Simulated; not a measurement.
# BiRh: from the listed structure to its properties, part 2 of 3

The task, for BiRh: find the equilibrium cell and compute bands, density of states and charges.

DFT LDA, scalar-relativistic, plane waves, PAW. The steps go on from the part before.

**3. Relaxing cell and atoms**

The input, input.yaml:

```yaml
crystal:
  lattice:
    - [4.094, 0.0, 0.0]
    - [-2.047, 3.5455080031, 0.0]
    - [0.0, 0.0, 5.663]
  atoms:
    - { symbol: Bi, position: [0.3333333333, 0.6666666667, 0.25] }
    - { symbol: Bi, position: [0.6666666667, 0.3333333333, 0.75] }
    - { symbol: Rh, position: [0.0, 0.0, 0.0] }
    - { symbol: Rh, position: [0.0, 0.0, 0.5] }
basis:
  ecutwfc: 420
kpoints:
  mp_grid: { grid: [12, 12, 8] }
hamiltonian:
  xc: lda
scf:
  occupations: { method: gaussian, width: 0.1 }
output:
  forces: true
  stress: true
  eigenvalues: true
  write_density: true
  write_potential: true
  elf: true
  volumetric_format: npy
relax:
  adjacent_minimum: "off"
  f_tol: 0.005
  max_steps: 80
  cell: { stress_tol: 0.05 }
```

The run is started by

```console
> dft run input.yaml --threads 2 --pin off --max-ram 5120MiB --backend cpu --events-out ev --progress --plain --runs-dir out
```

Output:

```text
Warning: RAYON_NUM_THREADS=2 ignored (pool sized by the plan → 2); use --threads N
Engine: dft, x86_64-unknown-linux-gnu
Pseudopotentials: kind: paw
Pseudopotential: Bi, paw, valence charge 15, recommended cutoff 420 eV (normal), Bi.paw
Pseudopotential: Rh, paw, valence charge 17, recommended cutoff 420 eV (normal), Rh.paw
Functional definition: SPW92
  exchange = slater_x
  correlation = pw_c
Crystal: 4 atoms, lattice volume = 82.200 Å³
Basis set: ecut = 420 eV, 1603 PW (Γ)
Bands: 39, of which v1, the nominal top of the filled ones, is band 32 counted from 1 (31 counted from 0)
Symmetry: 24 space group operations
Space group: P63/mmc (ITA 194), of the structure as read, at distance tolerance 4.3e-5 Å
k-points: 95 of 1152
Non-local potential: Bi, projectors of the file, l = 0: 2, l = 1: 2, l = 2: 2, l = 3: 2
Non-local potential: Rh, projectors of the file, l = 0: 3, l = 1: 2, l = 2: 2, l = 3: 1
PAW form: soft (Blöchl's): semilocal exchange-correlation on the pseudo side does not see the compensation charge
PAW frozen core: Bi, regenerated for the run's functional, and the local potential with it (the file was generated under x = pbe(κ = 0.804, μ = 0.2195149727645171), c = pbe(β = 0.06672455060314922))
PAW frozen core: Rh, regenerated for the run's functional, and the local potential with it (the file was generated under x = pbe(κ = 0.804, μ = 0.2195149727645171), c = pbe(β = 0.06672455060314922))
PAW one-centre angular grid: Bi, 590 points (default); XC on 64 Gauss nodes
PAW one-centre angular grid: Rh, 590 points (default); XC on 64 Gauss nodes
Initial density: superposition of atomic densities (neutral atoms: chi_scale 0, normalization atom), corrected by the library's trained network
Initial wavefunctions: pseudopotential atomic-orbital guess
Functional: x = slater, c = lda
SCF iter   1: F=—  HF=-36729.701504 eV  |F-HF|=—  |Δ(HF+E_count)|=         —  Δρ=8.26e-3  dr2=5.31e-2  ethr=1.77e-3  ⟨swp⟩=6.3  Hψ=14591  notcnv=0  defer=6
preconditioner: auto → Kerker (q_TF=auto, 2.617 Å⁻¹)  [metal: Δε(μ)=0.006 eV  Ē_g=15.738 eV  σ=0.100 eV  W_gap=0.04  n_scr=22 (ndim 8)  ℏωp=28.4 eV  f_vac=0.006  D(μ)=2.35/eV (n_scr^D=22)]
SCF iter   2: F=—  HF=-36729.694593 eV  |F-HF|=—  |Δ(HF+E_count)|=   6.91e-3  Δρ=4.10e-3  dr2=1.33e-2  ethr=8.29e-5  ⟨swp⟩=1.0  Hψ=4469  notcnv=0  defer=11
SCF iter   3: F=—  HF=-36729.692110 eV  |F-HF|=—  |Δ(HF+E_count)|=   2.48e-3  Δρ=5.61e-4  dr2=2.97e-4  ethr=2.08e-5  ⟨swp⟩=2.1  Hψ=4223  notcnv=0  defer=11
SCF iter   4: F=—  HF=-36729.692065 eV  |F-HF|=—  |Δ(HF+E_count)|=   4.50e-5  Δρ=1.36e-4  dr2=2.69e-5  ethr=4.65e-7  ⟨swp⟩=2.3  Hψ=5632  notcnv=0  defer=11
SCF iter   5: F=—  HF=-36729.692049 eV  |F-HF|=—  |Δ(HF+E_count)|=   1.57e-5  Δρ=3.33e-5  dr2=7.82e-7  ethr=4.20e-8  ⟨swp⟩=2.4  Hψ=5414  notcnv=0  defer=11
SCF iter   6: F=-36729.692049 eV  HF=-36729.692049 eV  |F-HF|=1.30e-8  |Δ(HF+E_count)|=   2.29e-7  Δρ=8.00e-6  dr2=3.22e-8  ethr=1.56e-10  ⟨swp⟩=14.0  Hψ=30226  notcnv=0
SCF 1 converged in 6 iterations: F = -36729.692049 eV  dr2 = 3.22e-8
  Residual-converged pass: ⟨swp⟩=1.1  Hψ=4092  notcnv=0  max |occ|·‖R‖ = 7.1e-9 eV (tolerance 1.0e-8 eV)  dr2=3.22e-8  dr2_onsite=2.15e-9  max |Δocc| = 1.3e-9
relax step   1: F+E_penalty+E_count = -36729.69204892 eV  Δ(F+E_penalty+E_count) = +0.000e0 eV  max|allowed force component| = 1.619e-16 eV/Å  Δτ_max = 0.0000 Å  P = -2.717 GPa  Ω = 82.200 Å³  (6 SCF iters, dr2 threshold 1.00e-7 eV, accepted)
Crystal: 4 atoms, lattice volume = 77.649 Å³
Basis set: ecut = 420 eV, 1519 PW (Γ)
Initial density: handed on by an earlier stage of this run
Initial wavefunctions: those handed on with the density
iter 1 solved again at ethr=9.86e-6 eV; its pass at ethr=3.10e-3 eV (dr2=6.31e-3 eV) is discarded
SCF iter   1: F=—  HF=-36729.656322 eV  |F-HF|=—  |Δ(HF+E_count)|=         —  Δρ=3.54e-3  dr2=6.66e-3  ethr=9.86e-6  ⟨swp⟩=2.5  Hψ=20123  notcnv=0
preconditioner: auto → Kerker (q_TF=auto, 2.642 Å⁻¹)  [metal: Δε(μ)=0.015 eV  Ē_g=16.106 eV  σ=0.100 eV  W_gap=0.08  n_scr=22 (ndim 8)  ℏωp=29.2 eV  f_vac=0.002  D(μ)=2.02/eV (n_scr^D=20)]
SCF iter   2: F=—  HF=-36729.655226 eV  |F-HF|=—  |Δ(HF+E_count)|=   1.10e-3  Δρ=1.88e-3  dr2=1.85e-3  ethr=9.86e-6  ⟨swp⟩=1.0  Hψ=3707  notcnv=0
SCF iter   3: F=—  HF=-36729.654811 eV  |F-HF|=—  |Δ(HF+E_count)|=   4.16e-4  Δρ=4.39e-4  dr2=2.02e-4  ethr=2.89e-6  ⟨swp⟩=1.1  Hψ=3745  notcnv=0
SCF iter   4: F=—  HF=-36729.654766 eV  |F-HF|=—  |Δ(HF+E_count)|=   4.50e-5  Δρ=1.37e-4  dr2=3.05e-5  ethr=3.16e-7  ⟨swp⟩=2.7  Hψ=6130  notcnv=0
SCF iter   5: F=—  HF=-36729.654761 eV  |F-HF|=—  |Δ(HF+E_count)|=   4.51e-6  Δρ=2.89e-5  dr2=8.02e-7  ethr=4.76e-8  ⟨swp⟩=2.0  Hψ=4751  notcnv=0
SCF iter   6: F=-36729.654761 eV  HF=-36729.654761 eV  |F-HF|=3.67e-8  |Δ(HF+E_count)|=   2.13e-7  Δρ=9.37e-6  dr2=9.41e-8  ethr=6.25e-10  ⟨swp⟩=10.6  Hψ=27019  notcnv=0
SCF 2 converged in 6 iterations: F = -36729.654761 eV  dr2 = 9.41e-8
relax step   2: F+E_penalty+E_count = -36729.65476081 eV  Δ(F+E_penalty+E_count) = +3.729e-2 eV  max|allowed force component| = 1.295e-16 eV/Å  Δτ_max = 0.0000 Å  P = +5.939 GPa  Ω = 77.649 Å³  energy of the carried Pulay correction = +1.673e-3 eV  (6 SCF iters, dr2 threshold 4.00e-7 eV, rejected (line search))
Crystal: 4 atoms, lattice volume = 80.724 Å³
Basis set: ecut = 420 eV, 1579 PW (Γ)
iter 1 solved again at ethr=4.90e-6 eV; its pass at ethr=3.10e-3 eV (dr2=3.13e-3 eV) is discarded
SCF iter   1: F=—  HF=-36729.708641 eV  |F-HF|=—  |Δ(HF+E_count)|=         —  Δρ=2.33e-3  dr2=3.19e-3  ethr=4.90e-6  ⟨swp⟩=1.8  Hψ=20382  notcnv=0
preconditioner: auto → Kerker (q_TF=auto, 2.625 Å⁻¹)  [metal: Δε(μ)=0.024 eV  Ē_g=15.866 eV  σ=0.100 eV  W_gap=0.14  n_scr=22 (ndim 8)  ℏωp=28.6 eV  f_vac=0.008  D(μ)=2.21/eV (n_scr^D=20)]
SCF iter   2: F=—  HF=-36729.708149 eV  |F-HF|=—  |Δ(HF+E_count)|=   4.92e-4  Δρ=1.25e-3  dr2=8.99e-4  ethr=4.90e-6  ⟨swp⟩=1.0  Hψ=3705  notcnv=0
SCF iter   3: F=—  HF=-36729.707980 eV  |F-HF|=—  |Δ(HF+E_count)|=   1.69e-4  Δρ=2.74e-4  dr2=8.90e-5  ethr=1.40e-6  ⟨swp⟩=1.8  Hψ=4413  notcnv=0
SCF iter   4: F=—  HF=-36729.707973 eV  |F-HF|=—  |Δ(HF+E_count)|=   7.19e-6  Δρ=8.07e-5  dr2=1.11e-5  ethr=1.39e-7  ⟨swp⟩=2.0  Hψ=4305  notcnv=0
SCF iter   5: F=—  HF=-36729.707964 eV  |F-HF|=—  |Δ(HF+E_count)|=   8.97e-6  Δρ=1.98e-5  dr2=3.77e-7  ethr=1.73e-8  ⟨swp⟩=2.2  Hψ=4616  notcnv=0
SCF iter   6: F=—  HF=-36729.707982 eV  |F-HF|=—  |Δ(HF+E_count)|=   1.77e-5  Δρ=6.93e-6  dr2=4.74e-8  ethr=5.89e-10  ⟨swp⟩=2.3  Hψ=6205  notcnv=0
SCF iter   7: F=—  HF=-36729.707982 eV  |F-HF|=—  |Δ(HF+E_count)|=   1.30e-8  Δρ=1.93e-6  dr2=3.57e-9  ethr=7.41e-11  ⟨swp⟩=2.2  Hψ=5464  notcnv=0
SCF iter   8: F=—  HF=-36729.707982 eV  |F-HF|=—  |Δ(HF+E_count)|=  4.87e-10  Δρ=4.71e-7  dr2=2.32e-10  ethr=5.58e-12  ⟨swp⟩=1.8  Hψ=4735  notcnv=0
SCF iter   9: F=-36729.707982 eV  HF=-36729.707982 eV  |F-HF|=0.00e0  |Δ(HF+E_count)|=  3.64e-11  Δρ=6.85e-8  dr2=3.05e-12  ethr=1.00e-12  ⟨swp⟩=6.4  Hψ=17448  notcnv=0
SCF 3 converged in 9 iterations: F = -36729.707982 eV  dr2 = 3.05e-12
relax step   3: F+E_penalty+E_count = -36729.70798160 eV  Δ(F+E_penalty+E_count) = -1.593e-2 eV  max|allowed force component| = 1.388e-17 eV/Å  Δτ_max = 0.0000 Å  P = -0.225 GPa  Ω = 80.724 Å³  energy of the carried Pulay correction = +5.328e-4 eV  (9 SCF iters, accepted)
Crystal: 4 atoms, lattice volume = 80.608 Å³
iter 1 solved again at ethr=1.87e-8 eV; its pass at ethr=3.10e-3 eV (dr2=1.20e-5 eV) is discarded
SCF iter   1: F=—  HF=-36729.708142 eV  |F-HF|=—  |Δ(HF+E_count)|=         —  Δρ=1.55e-4  dr2=9.66e-6  ethr=1.87e-8  ⟨swp⟩=3.0  Hψ=18407  notcnv=0
preconditioner: auto → Kerker (q_TF=auto, 2.625 Å⁻¹)  [metal: Δε(μ)=0.023 eV  Ē_g=15.870 eV  σ=0.100 eV  W_gap=0.13  n_scr=22 (ndim 8)  ℏωp=28.7 eV  f_vac=0.006  D(μ)=2.20/eV (n_scr^D=20)]
SCF iter   2: F=—  HF=-36729.708140 eV  |F-HF|=—  |Δ(HF+E_count)|=   1.92e-6  Δρ=8.32e-5  dr2=3.79e-6  ethr=1.51e-8  ⟨swp⟩=1.0  Hψ=3705  notcnv=0
SCF iter   3: F=—  HF=-36729.708139 eV  |F-HF|=—  |Δ(HF+E_count)|=   1.24e-6  Δρ=1.48e-5  dr2=3.17e-7  ethr=5.92e-9  ⟨swp⟩=2.5  Hψ=4876  notcnv=0
iter 4 did not close the SCF: its close was put off for the readings that it lacked (scf_convergence_deferred on its scf_iter line)
SCF iter   4: F=-36729.708138 eV  HF=-36729.708138 eV  |F-HF|=1.01e-8  |Δ(HF+E_count)|=   8.76e-8  Δρ=3.85e-6  dr2=1.95e-8  ethr=4.95e-10  ⟨swp⟩=2.0  Hψ=4636  notcnv=0
iter 5 did not close the SCF: its close was put off for the readings that it lacked (scf_convergence_deferred on its scf_iter line)
SCF iter   5: F=-36729.708138 eV  HF=-36729.708138 eV  |F-HF|=1.89e-10  |Δ(HF+E_count)|=   1.86e-9  Δρ=1.14e-6  dr2=1.21e-9  ethr=3.05e-11  ⟨swp⟩=2.0  Hψ=4928  notcnv=0
SCF iter   6: F=-36729.708138 eV  HF=-36729.708138 eV  |F-HF|=3.64e-11  |Δ(HF+E_count)|=  7.28e-11  Δρ=3.40e-7  dr2=1.28e-10  ethr=1.89e-12  ⟨swp⟩=5.0  Hψ=20830  notcnv=0
SCF 4 converged in 6 iterations: F = -36729.708138 eV  dr2 = 1.28e-10
relax step   4: F+E_penalty+E_count = -36729.70813843 eV  Δ(F+E_penalty+E_count) = -1.568e-4 eV  max|allowed force component| = 1.434e-16 eV/Å  Δτ_max = 0.0000 Å  P = -0.010 GPa  Ω = 80.608 Å³  energy of the carried Pulay correction = +5.754e-4 eV  (6 SCF iters, dr2 threshold 2.68e-7 eV, accepted)
Initial wavefunctions: pseudopotential atomic-orbital guess (no wavefunctions were taken with the density)
iter 1 solved again at ethr=3.71e-8 eV; its pass at ethr=3.10e-3 eV (dr2=2.38e-5 eV) is discarded
SCF iter   1: F=—  HF=-36729.707581 eV  |F-HF|=—  |Δ(HF+E_count)|=         —  Δρ=3.44e-5  dr2=1.24e-7  ethr=3.71e-8  ⟨swp⟩=4.0  Hψ=26499  notcnv=0
SCF iter   2: F=—  HF=-36729.707555 eV  |F-HF|=—  |Δ(HF+E_count)|=   2.62e-5  Δρ=1.80e-5  dr2=3.26e-8  ethr=1.93e-10  ⟨swp⟩=2.1  Hψ=5673  notcnv=0
SCF iter   3: F=—  HF=-36729.707555 eV  |F-HF|=—  |Δ(HF+E_count)|=   7.50e-9  Δρ=1.15e-6  dr2=2.04e-10  ethr=5.10e-11  ⟨swp⟩=2.8  Hψ=6333  notcnv=0
iter 4 did not close the SCF: its close was put off for the readings that it lacked (scf_convergence_deferred on its scf_iter line)
SCF iter   4: F=-36729.707555 eV  HF=-36729.707555 eV  |F-HF|=0.00e0  |Δ(HF+E_count)|=  1.16e-10  Δρ=1.40e-7  dr2=9.65e-12  ethr=1.00e-12  ⟨swp⟩=1.2  Hψ=3730  notcnv=0
iter 5 did not close the SCF: its close was put off for the readings that it lacked (scf_convergence_deferred on its scf_iter line)
SCF iter   5: F=-36729.707555 eV  HF=-36729.707555 eV  |F-HF|=0.00e0  |Δ(HF+E_count)|=    0.00e0  Δρ=2.71e-8  dr2=5.77e-13  ethr=1.00e-12  ⟨swp⟩=1.0  Hψ=3705  notcnv=0
iter 6 did not close the SCF: its close was put off for the readings that it lacked (scf_convergence_deferred on its scf_iter line)
SCF iter   6: F=-36729.707555 eV  HF=-36729.707555 eV  |F-HF|=1.46e-11  |Δ(HF+E_count)|=  7.28e-12  Δρ=8.64e-9  dr2=4.03e-14  ethr=1.00e-12  ⟨swp⟩=1.0  Hψ=3705  notcnv=0
iter 7 did not close the SCF: its close was put off for the readings that it lacked (scf_convergence_deferred on its scf_iter line)
SCF iter   7: F=-36729.707555 eV  HF=-36729.707555 eV  |F-HF|=7.28e-12  |Δ(HF+E_count)|=  7.28e-12  Δρ=2.39e-9  dr2=6.10e-15  ethr=1.00e-12  ⟨swp⟩=1.0  Hψ=3705  notcnv=0
SCF iter   8: F=-36729.707555 eV  HF=-36729.707555 eV  |F-HF|=7.28e-12  |Δ(HF+E_count)|=  7.28e-12  Δρ=7.94e-10  dr2=8.37e-16  ethr=1.00e-12  ⟨swp⟩=3.0  Hψ=12115  notcnv=0
SCF 5 converged in 8 iterations: F = -36729.707555 eV  dr2 = 8.37e-16
relax step   5: F+E_penalty+E_count = -36729.70755493 eV  Δ(F+E_penalty+E_count) = +5.835e-4 eV  max|allowed force component| = 1.480e-16 eV/Å  Δτ_max = 0.0000 Å  P = -0.010 GPa  Ω = 80.608 Å³  stress off target by 1.89e-2 GPa  SCF on the basis re-selected at this cell (its energy is not comparable with the rows above)  (8 SCF iters)
basis re-selected at this cell: Δ(F+E_penalty+E_count) = +5.835e-4 eV, ΔP = +0.001 GPa vs the last step (what re-selecting the basis moved, of the pressure what is left beyond the Pulay correction that the steps carried, after the strain that the cell walked since its last selection, with what the two solves' SCF thresholds leave and, on support functions, any second-order correction that the steps lacked; it is no measure of the basis error at this ecutwfc). This SCF's stress stands 1.89e-2 GPa from its target on what of the cell is left free (relax.cell.stress_tol is 5.00e-2 GPa) and its largest allowed force component is 1.48e-16 eV/Å (relax.f_tol is 5.00e-3 eV/Å): within both
SCF converged after 8 iterations
Free energy (F): -36729.707555 eV
Harris-Foulkes:  -36729.707555 eV  (|F-HF|=7.28e-12)
Internal energy: -36729.696561 eV  (E = F + TS)
E sigma→0 (E₀):  -36729.702058 eV
Entropy (-TS):   -0.010994 eV (-2.749 meV/atom)
Fermi energy:    16.496437 eV
--- Per-component energies (eV) ---
  E_band       = -374.847905
  E_kinetic    = 1767.058758
  E_local      = -6701.915724  (includes V_loc(G=0)·N_el)
  E_nonlocal   = 1857.600415
  E_hartree    = 2344.268322
  E_xc         = -743.226766
  E_vxc        = -847.434067  (∫ρ·V_xc dr)
  E_paw        = -27642.205888  (= ΣΔE_a)
  E_vpaw       = -1138.694414  (= ΣTr[D̂ρ^β])
  E_aug_tail   = 0.000483  (compensation charges beyond the density's cutoff)
  E_ewald      = -7612.511356
  E_core_change = 1.235195  (= ΣΔE_core)
  E_smearing   = -0.010994  (= −TS)
  E_closure    = -0.000000  (closes the sum)
  Σ components = -36729.707555   (vs F -36729.707555, Δ=0.00e0)
--- Forces (eV/Å), atoms counted from 1 ---
  atom   1  Bi    -0.00000000    -0.00000000     0.00000000
  atom   2  Bi     0.00000000     0.00000000    -0.00000000
  atom   3  Rh    -0.00000000     0.00000000     0.00000000
  atom   4  Rh    -0.00000000    -0.00000000     0.00000000
  max |Σ_I F_I| component: 3.70e-17 eV/Å
--- Stress (GPa, compression-positive) ---
       -0.018930       0.000000       0.000000
        0.000000      -0.018930       0.000000
        0.000000       0.000000       0.009174
  P = ⅓ Tr σ = -0.0096 GPa (-0.096 kbar)
--- Band table (eV; the first three rows and the last of 95) ---
  k-point 0: bands = ["-61.4242", "-61.4002", "-29.6318", "-29.4232", "-29.4232", "-29.3945", "-29.3945", "-29.3537", "-6.3424", "-6.3424", "-6.2752", "-6.2719", "-6.2719", "-6.2613", "-6.2496", "-6.2496", "-6.2251", "-6.2251", "3.1218", "6.1364", "10.5553", "11.9349", "11.9349", "12.5518", "13.6840", "13.6840", "14.4272", "14.4272", "15.4948", "15.4948", "17.8024", "17.8024", "17.9536", "19.8619", "19.8668", "21.1092", "21.1092", "21.7223", "23.3293"]
  k-point 1: bands = ["-61.4233", "-61.4012", "-29.6214", "-29.4221", "-29.4221", "-29.3956", "-29.3956", "-29.3644", "-6.3389", "-6.3389", "-6.2745", "-6.2727", "-6.2727", "-6.2616", "-6.2496", "-6.2496", "-6.2280", "-6.2280", "3.1941", "5.9140", "10.8620", "12.0023", "12.0023", "12.6378", "13.7318", "13.7318", "14.2891", "14.2891", "15.3391", "15.3391", "17.6252", "18.0594", "18.0594", "19.1392", "20.1492", "21.0423", "21.0423", "22.3551", "23.3830"]
  k-point 2: bands = ["-61.4207", "-61.4038", "-29.5916", "-29.4190", "-29.4190", "-29.3987", "-29.3987", "-29.3950", "-6.3288", "-6.3288", "-6.2760", "-6.2760", "-6.2726", "-6.2627", "-6.2495", "-6.2495", "-6.2352", "-6.2352", "3.4088", "5.3942", "11.6115", "12.2014", "12.2014", "12.8686", "13.8713", "13.8713", "13.9176", "13.9176", "15.0254", "15.0254", "16.9633", "17.9420", "18.6437", "18.6437", "20.7479", "20.8340", "20.8340", "23.2246", "23.5387"]
  k-point 94: bands = ["-61.4121", "-61.4121", "-29.4932", "-29.4932", "-29.4130", "-29.4130", "-29.4113", "-29.4113", "-6.3128", "-6.3128", "-6.2898", "-6.2898", "-6.2445", "-6.2445", "-6.2382", "-6.2382", "-6.2206", "-6.2206", "5.3073", "5.3073", "11.4206", "11.4206", "12.4171", "12.4171", "13.1814", "13.1814", "14.3918", "14.3918", "14.4381", "14.4381", "15.4949", "15.4949", "15.8892", "15.8892", "21.5207", "21.5207", "23.3630", "23.3630", "24.7097"]
--- Relaxed structure (4 steps of the walk, 3 accepted, 1 SCFs on fresh bases) ---
  F+E_penalty+E_count = -36729.70755493 eV   max|allowed force component| = 1.480e-16 eV/Å   (the final SCF, on the basis selected at the relaxed cell)
  cell:  # Å, volume = 80.6076 Å³
    - [4.079013373967889, -7.74101819634739e-33, -1.2845027753821926e-34]
    - [-2.0395066869839447, 3.532529204232666, -4.0063489485196187e-35]
    - [-3.449044428869054e-34, -1.6657316843969864e-34, 5.59416289561801]
  atoms:
    - { symbol: Bi, position: [0.3333333333333333, 0.6666666666666667, 0.25] }
    - { symbol: Bi, position: [0.6666666666666666, 0.3333333333333333, 0.75] }
    - { symbol: Rh, position: [-1.0524554630792207e-34, -2.1049109261584414e-34, -1.1070639598067337e-38] }
    - { symbol: Rh, position: [-1.052455463079221e-34, -2.104910926158442e-34, 0.5] }
```

Run time: 80 s. Hardware: 2 threads of Intel Xeon at 2.50GHz (Skylake/Cascade Lake), shared host; peak memory 0.56 GiB.

The steps of the relaxation:

```csv
step,E - E(step 1) (eV/cell),largest force component (eV/Å),pressure (GPa),volume (Å³)
1,0.0000,0.0000,-2.72,82.20
2,0.0373,0.0000,5.94,77.65
3,-0.0159,0.0000,-0.23,80.72
4,-0.0161,0.0000,-0.01,80.61
5,-0.0155,0.0000,-0.01,80.61
```

Step 1 is the start. Step 5 repeats the geometry before it on a plane-wave basis chosen anew for that cell, so its energy need not be comparable with the rows above. Step 2 was tried and not accepted.

|  | before | after | change |
| --- | --- | --- | --- |
| a (Å) | 4.094 | 4.079 | -0.4 % |
| b (Å) | 4.094 | 4.079 | -0.4 % |
| c (Å) | 5.663 | 5.594 | -1.2 % |
| volume (Å³/atom) | 20.55 | 20.15 | -1.9 % |
| shortest distance (Å) | 2.755 | 2.739 | -0.6 % |
| space group (0.01 Å) | P6_3/mmc | P6_3/mmc | same |

The run keeps the 24 symmetry operations of the start, so it could not have lowered the symmetry.

Density in a lattice plane of the grid's cell (edges 4.08 and 5.59 Å, at 1.000 of the third edge), which holds Rh.

Values in e/Å³, 12 rows by 8 columns:
```
 7.75  3.51  0.48  0.20  0.17  0.20  0.48  3.51
 1.07  0.59  0.27  0.24  0.26  0.24  0.27  0.59
 0.31  0.27  0.22  0.27  0.34  0.27  0.22  0.27
 1.07  0.59  0.27  0.24  0.26  0.24  0.27  0.59
 7.75  3.51  0.48  0.20  0.17  0.20  0.48  3.51
15.24  6.92  0.68  0.18  0.13  0.18  0.68  6.92
 7.75  3.51  0.48  0.20  0.17  0.20  0.48  3.51
 1.07  0.59  0.27  0.24  0.26  0.24  0.27  0.59
 0.31  0.27  0.22  0.27  0.34  0.27  0.22  0.27
 1.07  0.59  0.27  0.24  0.26  0.24  0.27  0.59
 7.75  3.51  0.48  0.20  0.17  0.20  0.48  3.51
15.24  6.92  0.68  0.18  0.13  0.18  0.68  6.92
```
Columns run along the first of these edges and rows up along the second, over one cell in 8 and 12 even steps from the bottom left corner. Atoms in the plane (fractional): Rh at (1.00, 1.00), Rh at (1.00, 0.50).

ELF in the same plane.

Values, 12 rows by 8 columns:
```
0.72 0.58 0.26 0.27 0.27 0.27 0.26 0.58
0.31 0.24 0.27 0.34 0.35 0.34 0.27 0.24
0.27 0.26 0.32 0.35 0.37 0.35 0.32 0.26
0.31 0.24 0.27 0.34 0.35 0.34 0.27 0.24
0.72 0.58 0.26 0.27 0.27 0.27 0.26 0.58
0.78 0.70 0.30 0.23 0.20 0.23 0.30 0.70
0.72 0.58 0.26 0.27 0.27 0.27 0.26 0.58
0.31 0.24 0.27 0.34 0.35 0.34 0.27 0.24
0.27 0.26 0.32 0.35 0.37 0.35 0.32 0.26
0.31 0.24 0.27 0.34 0.35 0.34 0.27 0.24
0.72 0.58 0.26 0.27 0.27 0.27 0.26 0.58
0.78 0.70 0.30 0.23 0.20 0.23 0.30 0.70
```
Columns run along the first of these edges and rows up along the second, over one cell in 8 and 12 even steps from the bottom left corner. Atoms in the plane (fractional): Rh at (1.00, 1.00), Rh at (1.00, 0.50).

Both are smooth fields of the valence electrons: close to the nuclei they are not physical.

[end of part 2 of 3]
